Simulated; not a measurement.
# GaN: a listed cell, distorted in several ways

A set of self-consistent runs on GaN under moves of single atoms, random distortions, further strains and shifts, swapped elements, distortions that keep the symmetry, to map its energy surface near the listed cell.

The COD entry's cell or inner coordinates are ideal or old and differ from later refinements, so a difference from it is no clean test against experiment.

Method: DFT PBE, scalar-relativistic, plane waves, PAW.

1 further run of the same task is left out (set aside as unsound or not needed).

## 1. The starting structure

It takes space group P6_3mc (No. 186, hexagonal). The conventional cell has a = 3.180 Å, b = 3.180 Å, c = 5.166 Å, α = 90.00°, β = 90.00°, γ = 120.00°. Around Ga (site symmetry 3m) lie 4 N at 1.94 to 1.95 Å. N (site symmetry 3m) has 4 Ga at 1.94 to 1.95 Å as nearest neighbours.

Coordinates:

```cif
data_structure
_symmetry_space_group_name_H-M 'P6_3mc'
_symmetry_Int_Tables_number 186
_cell_length_a 3.1800
_cell_length_b 3.1800
_cell_length_c 5.1660
_cell_angle_alpha 90.000
_cell_angle_beta 90.000
_cell_angle_gamma 120.000
_cell_volume 45.24
loop_
_atom_site_label
_atom_site_type_symbol
_atom_site_symmetry_multiplicity
_atom_site_Wyckoff_symbol
_atom_site_fract_x
_atom_site_fract_y
_atom_site_fract_z
_atom_site_occupancy
Ga1 Ga 2 b 0.33333 0.66667 0.00000 1
N1 N 2 b 0.33333 0.66667 0.37500 1
```

The structure comes from the Crystallography Open Database.

## 2. A single atom displaced

What differs from the listed cell: atom 2 (Ga) moved by 0.38 Å.

Contents of input.yaml:

```yaml
crystal:
  lattice:
    - [3.1799996605, 0.0, 0.0]
    - [-1.5899998303, 2.75396049, 0.0]
    - [0.0, 0.0, 5.166]
  atoms:
    - { symbol: Ga, position: [0.3333333333, 0.6666666667, 0.0] }
    - { symbol: Ga, position: [0.6374835428, 0.2826463316, 0.432667441] }
    - { symbol: "N", position: [0.3333333333, 0.6666666667, 0.375] }
    - { symbol: "N", position: [0.6666666667, 0.3333333333, 0.875] }
basis:
  ecutwfc: 420
kpoints:
  mp_grid: { grid: [12, 12, 6] }
hamiltonian:
  xc: pbe
scf:
  occupations: { method: gaussian, width: 0.02 }
output:
  forces: true
  stress: true
  eigenvalues: true
  populations: true
```

Output, cut to the lines that bear on the results:

```text
Warning: RAYON_NUM_THREADS=1 ignored (pool sized by the plan → 1); use --threads N
[...]
Pseudopotentials: kind: paw
Pseudopotential: Ga, paw, valence charge 13, recommended cutoff 420 eV (normal), Ga.paw
Pseudopotential: N, paw, valence charge 5, recommended cutoff 420 eV (normal), N.paw
Functional definition: PBE
[...]
Crystal: 4 atoms, lattice volume = 45.242 Å³
Basis set: ecut = 420 eV, 881 PW (Γ), exchange–correlation on 48×48×72 points (8 copies of the dense FFT grid, shifted against one another)
Bands: 22, of which v1, the nominal top of the filled ones, is band 18 counted from 1 (17 counted from 0)
Symmetry: 1 space group operations
Space group: P1 (ITA 1), of the structure as read, at distance tolerance 3.6e-5 Å
k-points: 436 of 864 (time reversal used)
[...]
SCF iter   1: F=—  HF=-8334.740222 eV  |F-HF|=—  |Δ(HF+E_count)|=         —  Δρ=1.72e-3  dr2=9.60e-4  ethr=1.77e-3  ⟨swp⟩=5.6  Hψ=41885  notcnv=0
[...]
SCF iter   7: F=-8334.741039 eV  HF=-8334.741039 eV  |F-HF|=1.27e-8  |Δ(HF+E_count)|=   1.48e-7  Δρ=5.66e-6  dr2=1.25e-8  ethr=2.78e-10  ⟨swp⟩=5.0  Hψ=38479  notcnv=0
[...]
SCF converged after 7 iterations
Free energy (F): -8334.741039 eV
[...]
E sigma→0 (E₀):  -8334.741039 eV
Fermi energy:    10.891777 eV
[...]
--- Forces (eV/Å), atoms counted from 1 ---
  atom   1  Ga    -0.00622402    -0.12180908    -2.81519628
  atom   2  Ga     0.14405788     4.10984135     3.86650184
  atom   3  N     -0.12458961    -3.85874491    -0.83978512
  atom   4  N     -0.01324655    -0.12928785    -0.21155166
[...]
--- Stress (GPa, compression-positive) ---
        7.986997      -0.630120       0.085846
       -0.630120      29.108551       3.692575
        0.085846       3.692574       6.048618
  P = ⅓ Tr σ = 14.3814 GPa (143.814 kbar)
--- Band table (eV; the first three rows and the last of 436) ---
  k-point 0: bands = ["-7.2182", "-4.9837", "-4.4428", "-4.3906", "-4.0544", "-4.0513", "-3.8037", "-3.2745", "-3.2724", "-3.0450", "-3.0441", "-1.9752", "3.0884", "7.7815", "8.5526", "10.0494", "10.1838", "10.2100", "11.5736", "14.0723", "18.9658", "18.9782"]
[...]
--- Löwdin populations: 4 sites ---
  site symbol       q [e]
     0     Ga     12.2770
     1     Ga     12.1502
     2      N      5.7501
     3      N      5.7362
  spilling = 0.002403 (of n_electrons = 36.000000)
```

It took 52 s on 1 thread of an Arm CPU, shared host; peak memory 0.63 GiB.

Per atom:

| atom | Löwdin electrons |
| --- | --- |
| Ga1 | 12.28 |
| Ga2 | 12.15 |
| N3 | 5.75 |
| N4 | 5.74 |

## 3. A distortion that keeps the symmetry

Against the listed cell: strain xx, yy, zz, yz, xz, xy = -3.8, -3.8, -0.8, +0.0, +0.0, +0.0 %; atoms moved by 0.15 Å root mean square, at most 0.15 Å.

Contents of input.yaml:

```yaml
crystal:
  lattice:
    - [3.0603998733, 0.0, 0.0]
    - [-1.5301999367, 2.650384036, 0.0]
    - [0.0, 0.0, 5.12668674]
  atoms:
    - { symbol: Ga, position: [0.3333333333, 0.6666666667, 0.0290360046] }
    - { symbol: Ga, position: [0.6666666667, 0.3333333333, 0.5290360046] }
    - { symbol: "N", position: [0.3333333333, 0.6666666667, 0.3459639954] }
    - { symbol: "N", position: [0.6666666667, 0.3333333333, 0.8459639954] }
basis:
  ecutwfc: 420
kpoints:
  mp_grid: { grid: [12, 12, 6] }
hamiltonian:
  xc: pbe
scf:
  occupations: { method: gaussian, width: 0.02 }
output:
  forces: true
  stress: true
  eigenvalues: true
```

Output, cut to the lines that bear on the results:

```text
Warning: RAYON_NUM_THREADS=1 ignored (pool sized by the plan → 1); use --threads N
[...]
[... 4 set-up lines as earlier in the session ...]
[...]
Crystal: 4 atoms, lattice volume = 41.584 Å³
Basis set: ecut = 420 eV, 785 PW (Γ), exchange–correlation on 48×48×72 points (8 copies of the dense FFT grid, shifted against one another)
Bands: 22, of which v1, the nominal top of the filled ones, is band 18 counted from 1 (17 counted from 0)
Symmetry: 12 space group operations
Space group: P63mc (ITA 186), of the structure as read, at distance tolerance 3.5e-5 Å
k-points: 76 of 864 (time reversal used)
[...]
SCF iter   1: F=—  HF=-8333.453588 eV  |F-HF|=—  |Δ(HF+E_count)|=         —  Δρ=1.71e-3  dr2=6.72e-4  ethr=1.77e-3  ⟨swp⟩=5.9  Hψ=7436  notcnv=0
[...]
SCF iter   6: F=-8333.454720 eV  HF=-8333.454720 eV  |F-HF|=1.15e-8  |Δ(HF+E_count)|=   1.78e-8  Δρ=5.94e-6  dr2=7.96e-9  ethr=1.52e-10  ⟨swp⟩=2.9  Hψ=6860  notcnv=0
[...]
SCF converged after 6 iterations
Free energy (F): -8333.454720 eV
[...]
E sigma→0 (E₀):  -8333.454720 eV
Fermi energy:    12.570044 eV
[...]
--- Forces (eV/Å), atoms counted from 1 ---
  atom   1  Ga    -0.00000000    -0.00000000    -8.74994313
  atom   2  Ga    -0.00000000     0.00000000    -8.74994313
  atom   3  N      0.00000000    -0.00000000     8.74993752
  atom   4  N      0.00000000     0.00000000     8.74993752
[...]
--- Stress (GPa, compression-positive) ---
       14.171237       0.000000       0.000000
        0.000000      14.171237      -0.000000
        0.000000      -0.000000      96.375304
  P = ⅓ Tr σ = 41.5726 GPa (415.726 kbar)
--- Band table (eV; the first three rows and the last of 76) ---
[... band rows left out ...]
[...]
```

It took 6.8 s on 1 thread of an Arm CPU, shared host; peak memory 0.35 GiB.

## 4. A change within a subgroup

Against the listed cell: strain xx, yy, zz, yz, xz, xy = +3.3, +1.6, +5.5, +0.3, +0.6, +1.4 %; atoms moved by 0.15 Å root mean square, at most 0.18 Å.

Contents of input.yaml:

```yaml
crystal:
  lattice:
    - [3.2846534493, 0.0459827951, 0.0176489981]
    - [-1.602504456, 2.7756383316, -1.18255e-05]
    - [0.0286713, 0.0165312, 5.44790862]
  atoms:
    - { symbol: Ga, position: [0.2804075102, 0.6402037551, 0.0075217925] }
    - { symbol: Ga, position: [0.6360263412, 0.3180131706, 0.4801231206] }
    - { symbol: "N", position: [0.3972987203, 0.6986493602, 0.3652158847] }
    - { symbol: "N", position: [0.6862674283, 0.3431337141, 0.8971392022] }
basis:
  ecutwfc: 420
kpoints:
  mp_grid: { grid: [12, 12, 6] }
hamiltonian:
  xc: pbe
scf:
  occupations: { method: gaussian, width: 0.02 }
output:
  forces: true
  stress: true
  eigenvalues: true
```

Output, cut to the lines that bear on the results:

```text
Warning: 1 symmetry operations that the atoms keep within the bar at which the run's group was sought (crystal.symmetry.tolerance 1.0e-5, or twice it) were not taken beside the 1 unitary ones that the detection took (of a slab, those that keep its plane). If the more symmetric cell is [...]
Warning: RAYON_NUM_THREADS=1 ignored (pool sized by the plan → 1); use --threads N
[...]
[... 4 set-up lines as earlier in the session ...]
[...]
Crystal: 4 atoms, lattice volume = 50.068 Å³
Basis set: ecut = 420 eV, 993 PW (Γ), exchange–correlation on 48×48×80 points (8 copies of the dense FFT grid, shifted against one another)
Bands: 22, of which v1, the nominal top of the filled ones, is band 18 counted from 1 (17 counted from 0)
[... 1 set-up line as earlier in the session ...]
Space group: P1 (ITA 1), of the structure as read, at distance tolerance 3.7e-5 Å
k-points: 436 of 864 (time reversal used)
[...]
SCF iter   1: F=—  HF=-8334.905316 eV  |F-HF|=—  |Δ(HF+E_count)|=         —  Δρ=1.75e-3  dr2=1.29e-3  ethr=1.77e-3  ⟨swp⟩=5.4  Hψ=40405  notcnv=0
[...]
SCF iter   6: F=-8334.906288 eV  HF=-8334.906288 eV  |F-HF|=6.37e-9  |Δ(HF+E_count)|=   1.40e-7  Δρ=1.34e-5  dr2=8.57e-8  ethr=2.78e-10  ⟨swp⟩=3.0  Hψ=43349  notcnv=0
[...]
SCF converged after 6 iterations
Free energy (F): -8334.906288 eV
[...]
E sigma→0 (E₀):  -8334.906288 eV
Fermi energy:    9.208013 eV
[...]
--- Forces (eV/Å), atoms counted from 1 ---
  atom   1  Ga     2.57000579     1.48381410    -0.45279350
  atom   2  Ga     1.57681867     0.91039172     1.95908757
  atom   3  N     -1.74670054    -1.00845861     0.13830461
  atom   4  N     -2.40017767    -1.38577825    -1.64462848
[...]
--- Stress (GPa, compression-positive) ---
       -0.721167      -2.917342       3.602915
       -2.917342       2.646386       2.080771
        3.602917       2.080773      -9.011196
  P = ⅓ Tr σ = -2.3620 GPa (-23.620 kbar)
--- Band table (eV; the first three rows and the last of 436) ---
[... band rows left out ...]
[...]
```

It took 45 s on 1 thread of an Arm CPU, shared host; peak memory 0.68 GiB.

## 5. Substitution of an element, cell strained: N → As, first probe

What differs from the listed cell: As takes all sites of N, and lengths are scaled by 1.149 as a first guess of the size; strain xx, yy, zz, yz, xz, xy = -3.5, -3.5, -3.5, +0.0, +0.0, +0.0 %.

Contents of input.yaml:

```yaml
crystal:
  lattice:
    - [3.5279717989, 0.0, 0.0]
    - [-1.7639858995, 3.0553132017, 0.0]
    - [0.0, 0.0, 5.7312906474]
  atoms:
    - { symbol: Ga, position: [0.3333333333, 0.6666666667, 0.0] }
    - { symbol: Ga, position: [0.6666666667, 0.3333333333, 0.5] }
    - { symbol: As, position: [0.3333333333, 0.6666666667, 0.375] }
    - { symbol: As, position: [0.6666666667, 0.3333333333, 0.875] }
basis:
  ecutwfc: 420
kpoints:
  mp_grid: { grid: [6, 6, 4] }
hamiltonian:
  xc: pbe
scf:
  occupations: { method: gaussian, width: 0.1 }
output:
  forces: true
  stress: true
  eigenvalues: true
```

Output, cut to the lines that bear on the results:

```text
Warning: RAYON_NUM_THREADS=1 ignored (pool sized by the plan → 1); use --threads N
[...]
[... 2 set-up lines as earlier in the session ...]
Pseudopotential: As, paw, valence charge 15, recommended cutoff 420 eV (normal), As.paw
[... 1 set-up line as earlier in the session ...]
[...]
Crystal: 4 atoms, lattice volume = 61.778 Å³
Basis set: ecut = 420 eV, 1189 PW (Γ), exchange–correlation on 48×48×80 points (8 copies of the dense FFT grid, shifted against one another)
Bands: 34, of which v1, the nominal top of the filled ones, is band 28 counted from 1 (27 counted from 0)
[... 1 set-up line as earlier in the session ...]
Space group: P63mc (ITA 186), of the structure as read, at distance tolerance 4.0e-5 Å
k-points: 21 of 144 (time reversal used)
[...]
SCF iter   1: F=—  HF=-17274.827197 eV  |F-HF|=—  |Δ(HF+E_count)|=         —  Δρ=1.71e-3  dr2=1.62e-3  ethr=1.77e-3  ⟨swp⟩=5.8  Hψ=3085  notcnv=0
[...]
SCF iter   7: F=-17274.826767 eV  HF=-17274.826767 eV  |F-HF|=3.00e-8  |Δ(HF+E_count)|=  7.09e-10  Δρ=5.84e-6  dr2=2.64e-8  ethr=1.79e-10  ⟨swp⟩=5.6  Hψ=3552  notcnv=0
[...]
SCF converged after 7 iterations
Free energy (F): -17274.826767 eV
[...]
E sigma→0 (E₀):  -17274.826766 eV
Entropy (-TS):   -0.000002 eV (-0.001 meV/atom)
Fermi energy:    14.971250 eV
[...]
--- Forces (eV/Å), atoms counted from 1 ---
  atom   1  Ga     0.00000000    -0.00000000    -0.15662614
  atom   2  Ga     0.00000000     0.00000000    -0.15662614
  atom   3  As     0.00000000    -0.00000000     0.15662047
  atom   4  As    -0.00000000     0.00000000     0.15662047
[...]
--- Stress (GPa, compression-positive) ---
       66.736353      -0.000000      -0.000000
       -0.000000      66.736353      -0.000000
       -0.000000      -0.000000      73.501260
  P = ⅓ Tr σ = 68.9913 GPa (689.913 kbar)
--- Band table (eV; the first three rows and the last of 21) ---
[...]
```

Wall time 4.2 s (1 thread of an Arm CPU, shared host); peak memory 0.31 GiB.

## 6. Substitution of an element, cell strained: N → As

Changes to input.yaml since step 5:

```diff
@@ -13,3 +13,3 @@
 kpoints:
-  mp_grid: { grid: [6, 6, 4] }
+  mp_grid: { grid: [12, 12, 6] }
 hamiltonian:
@@ -17,3 +17,3 @@
 scf:
-  occupations: { method: gaussian, width: 0.1 }
+  occupations: { method: gaussian, width: 0.02 }
 output:
@@ -22 +22,2 @@
   eigenvalues: true
+  populations: true
```

Output, cut to the lines that bear on the results:

```text
Warning: RAYON_NUM_THREADS=1 ignored (pool sized by the plan → 1); use --threads N
[...]
[... 4 set-up lines as earlier in the session ...]
[...]
Crystal: 4 atoms, lattice volume = 61.778 Å³
Basis set: ecut = 420 eV, 1189 PW (Γ), exchange–correlation on 48×48×80 points (8 copies of the dense FFT grid, shifted against one another)
Bands: 34, of which v1, the nominal top of the filled ones, is band 28 counted from 1 (27 counted from 0)
[... 2 set-up lines as earlier in the session ...]
k-points: 76 of 864 (time reversal used)
[...]
SCF iter   1: F=—  HF=-17274.858143 eV  |F-HF|=—  |Δ(HF+E_count)|=         —  Δρ=1.70e-3  dr2=1.86e-3  ethr=1.77e-3  ⟨swp⟩=6.3  Hψ=11585  notcnv=0  defer=3
[...]
SCF iter   7: F=-17274.857471 eV  HF=-17274.857471 eV  |F-HF|=1.21e-8  |Δ(HF+E_count)|=   2.07e-7  Δρ=5.66e-6  dr2=2.43e-8  ethr=1.79e-10  ⟨swp⟩=7.8  Hψ=13759  notcnv=0
[...]
SCF converged after 7 iterations
Free energy (F): -17274.857471 eV
[...]
E sigma→0 (E₀):  -17274.857471 eV
Fermi energy:    14.971069 eV
[...]
--- Forces (eV/Å), atoms counted from 1 ---
  atom   1  Ga    -0.00000000    -0.00000000    -0.15347286
  atom   2  Ga    -0.00000000     0.00000000    -0.15347286
  atom   3  As    -0.00000000    -0.00000000     0.15346352
  atom   4  As     0.00000000     0.00000000     0.15346352
[...]
--- Stress (GPa, compression-positive) ---
       66.471411      -0.000000      -0.000000
       -0.000000      66.471411      -0.000000
       -0.000000      -0.000000      73.696543
  P = ⅓ Tr σ = 68.8798 GPa (688.798 kbar)
--- Band table (eV; the first three rows and the last of 76) ---
[...]
--- Löwdin populations: 4 sites ---
  site symbol       q [e]
     0     Ga     12.9850
     1     Ga     12.9850
     2     As     14.9624
     3     As     14.9624
  spilling = 0.001879 (of n_electrons = 56.000000)
```

It took 20 s on 1 thread of an Arm CPU, shared host; peak memory 0.38 GiB.

By site:

| atom | Löwdin electrons |
| --- | --- |
| Ga1 | 12.98 |
| Ga2 | 12.98 |
| As3 | 14.96 |
| As4 | 14.96 |

## 7. A change within the space group

Against the listed cell: strain xx, yy, zz, yz, xz, xy = -5.2, -5.2, +0.8, +0.0, +0.0, +0.0 %; atoms moved by 0.15 Å root mean square, at most 0.15 Å.

Contents of input.yaml:

```yaml
crystal:
  lattice:
    - [3.0133358783, 0.0, 0.0]
    - [-1.5066679392, 2.6096254207, 0.0]
    - [0.0, 0.0, 5.20520994]
  atoms:
    - { symbol: Ga, position: [0.3333333333, 0.6666666667, 0.0290360046] }
    - { symbol: Ga, position: [0.6666666667, 0.3333333333, 0.5290360046] }
    - { symbol: "N", position: [0.3333333333, 0.6666666667, 0.3459639954] }
    - { symbol: "N", position: [0.6666666667, 0.3333333333, 0.8459639954] }
basis:
  ecutwfc: 420
kpoints:
  mp_grid: { grid: [12, 12, 6] }
hamiltonian:
  xc: pbe
scf:
  occupations: { method: gaussian, width: 0.02 }
output:
  forces: true
  stress: true
  eigenvalues: true
```

Output, cut to the lines that bear on the results:

```text
Warning: RAYON_NUM_THREADS=1 ignored (pool sized by the plan → 1); use --threads N
[...]
[... 4 set-up lines as earlier in the session ...]
[...]
Crystal: 4 atoms, lattice volume = 40.932 Å³
Basis set: ecut = 420 eV, 761 PW (Γ), exchange–correlation on 48×48×72 points (8 copies of the dense FFT grid, shifted against one another)
Bands: 22, of which v1, the nominal top of the filled ones, is band 18 counted from 1 (17 counted from 0)
[... 1 set-up line as earlier in the session ...]
Space group: P63mc (ITA 186), of the structure as read, at distance tolerance 3.4e-5 Å
k-points: 76 of 864 (time reversal used)
[...]
SCF iter   1: F=—  HF=-8333.657269 eV  |F-HF|=—  |Δ(HF+E_count)|=         —  Δρ=1.92e-3  dr2=8.47e-4  ethr=1.77e-3  ⟨swp⟩=5.8  Hψ=7449  notcnv=0
[...]
SCF iter   6: F=-8333.658207 eV  HF=-8333.658207 eV  |F-HF|=1.56e-9  |Δ(HF+E_count)|=   2.96e-8  Δρ=2.18e-6  dr2=8.49e-10  ethr=1.14e-10  ⟨swp⟩=2.4  Hψ=5994  notcnv=0
[...]
SCF converged after 6 iterations
Free energy (F): -8333.658207 eV
[...]
E sigma→0 (E₀):  -8333.658207 eV
Fermi energy:    12.882775 eV
[...]
--- Forces (eV/Å), atoms counted from 1 ---
  atom   1  Ga     0.00000000     0.00000000    -7.53512365
  atom   2  Ga    -0.00000000     0.00000000    -7.53512365
  atom   3  N      0.00000000    -0.00000000     7.53511159
  atom   4  N     -0.00000000     0.00000000     7.53511159
[...]
--- Stress (GPa, compression-positive) ---
       21.492716      -0.000000       0.000000
       -0.000000      21.492716       0.000000
       -0.000000       0.000000      80.066834
  P = ⅓ Tr σ = 41.0174 GPa (410.174 kbar)
--- Band table (eV; the first three rows and the last of 76) ---
[... band rows left out ...]
[...]
```

Wall time 6.7 s (1 thread of an Arm CPU, shared host); peak memory 0.35 GiB.

## 8. A random distortion, cell strained

The change: strain xx, yy, zz, yz, xz, xy = +1.3, +2.2, +1.7, +0.0, +0.5, -0.1 %; atoms moved by 0.15 Å root mean square, at most 0.22 Å.

Contents of input.yaml:

```yaml
crystal:
  lattice:
    - [3.2199722562, -0.0028937997, 0.0158999983]
    - [-1.6124922322, 2.8160771394, -0.0091066626]
    - [0.02583, -0.00216972, 5.25320208]
  atoms:
    - { symbol: Ga, position: [0.363778757, 0.6940417871, -0.0031533101] }
    - { symbol: Ga, position: [0.5999782231, 0.2875665184, 0.5233875339] }
    - { symbol: "N", position: [0.3392602569, 0.6970047925, 0.3731165312] }
    - { symbol: "N", position: [0.696982763, 0.321386902, 0.8566492451] }
basis:
  ecutwfc: 420
kpoints:
  mp_grid: { grid: [12, 12, 6] }
hamiltonian:
  xc: pbe
scf:
  occupations: { method: gaussian, width: 0.02 }
output:
  forces: true
  stress: true
  eigenvalues: true
```

Output, cut to the lines that bear on the results:

```text
Warning: RAYON_NUM_THREADS=1 ignored (pool sized by the plan → 1); use --threads N
[...]
[... 4 set-up lines as earlier in the session ...]
[...]
Crystal: 4 atoms, lattice volume = 47.609 Å³
Basis set: ecut = 420 eV, 941 PW (Γ), exchange–correlation on 48×48×72 points (8 copies of the dense FFT grid, shifted against one another)
Bands: 22, of which v1, the nominal top of the filled ones, is band 18 counted from 1 (17 counted from 0)
[... 2 set-up lines as earlier in the session ...]
k-points: 436 of 864 (time reversal used)
[...]
SCF iter   1: F=—  HF=-8335.103294 eV  |F-HF|=—  |Δ(HF+E_count)|=         —  Δρ=1.29e-3  dr2=5.10e-4  ethr=1.77e-3  ⟨swp⟩=5.6  Hψ=41038  notcnv=0
[...]
SCF iter   7: F=-8335.104204 eV  HF=-8335.104204 eV  |F-HF|=7.96e-9  |Δ(HF+E_count)|=   5.66e-9  Δρ=4.17e-6  dr2=6.31e-9  ethr=2.78e-10  ⟨swp⟩=4.0  Hψ=34844  notcnv=0
[...]
SCF converged after 7 iterations
Free energy (F): -8335.104204 eV
[...]
E sigma→0 (E₀):  -8335.104204 eV
Fermi energy:    10.110285 eV
[...]
--- Forces (eV/Å), atoms counted from 1 ---
  atom   1  Ga     0.17218506    -0.99719834     0.86885196
  atom   2  Ga     0.14995404     2.08915783    -3.91195492
  atom   3  N     -0.06401146    -2.15172789    -0.33911834
  atom   4  N     -0.25815188     1.05976496     3.38224394
[...]
--- Stress (GPa, compression-positive) ---
       -6.630240       1.085591       1.880213
        1.085591       3.343046       2.808393
        1.880212       2.808393      12.874711
  P = ⅓ Tr σ = 3.1958 GPa (31.958 kbar)
--- Band table (eV; the first three rows and the last of 436) ---
[... band rows left out ...]
[...]
```

Run time: 50 s. Hardware: 1 thread of an Arm CPU, shared host; peak memory 0.66 GiB.

## 9. Results

| step | case | energy (meV/atom) | pressure (GPa) | largest force (eV/Å) | gap on the mesh (eV) |
| --- | --- | --- | --- | --- | --- |
|  | listed cell, run earlier | 0 | 7.3 | 0.14 | 1.96 |
| 2 | a single atom displaced | +263.8 | 14.4 | 5.64 | 1.36 |
| 3 | a distortion that keeps the symmetry | +585.4 | 41.6 | 8.75 | 2.13 |
| 4 | a change within a subgroup | +222.5 | -2.4 | 3.22 | 0.70 |
| 6 | substitution of an element, cell strained: N → As | n/a | 68.9 | 0.15 | 0.53 |
| 7 | a change within the space group | +534.6 | 41.0 | 7.54 | 2.02 |
| 8 | a random distortion, cell strained | +173.1 | 3.2 | 4.44 | 0.98 |

Energies are counted from the listed cell, with the smearing taken to zero. Other atoms or functionals have another zero of energy (n/a). 

In words: At the listed geometry the pressure is 7.3 GPa and the largest force 0.14 eV/Å: not this functional's equilibrium. The comparable points lie above the listed cell. The costliest is step 3, at 585 meV/atom. Among the distorted cells of the listed formula and level the largest force, 8.75 eV/Å, comes in step 3, shared by 4 atoms. Among the distorted cells of the listed formula and level the gap runs from 0.70 eV to 2.13 eV.

These are semilocal Kohn-Sham gaps, which aren't the measured quantity. Such gaps usually fall short of the measured ones.
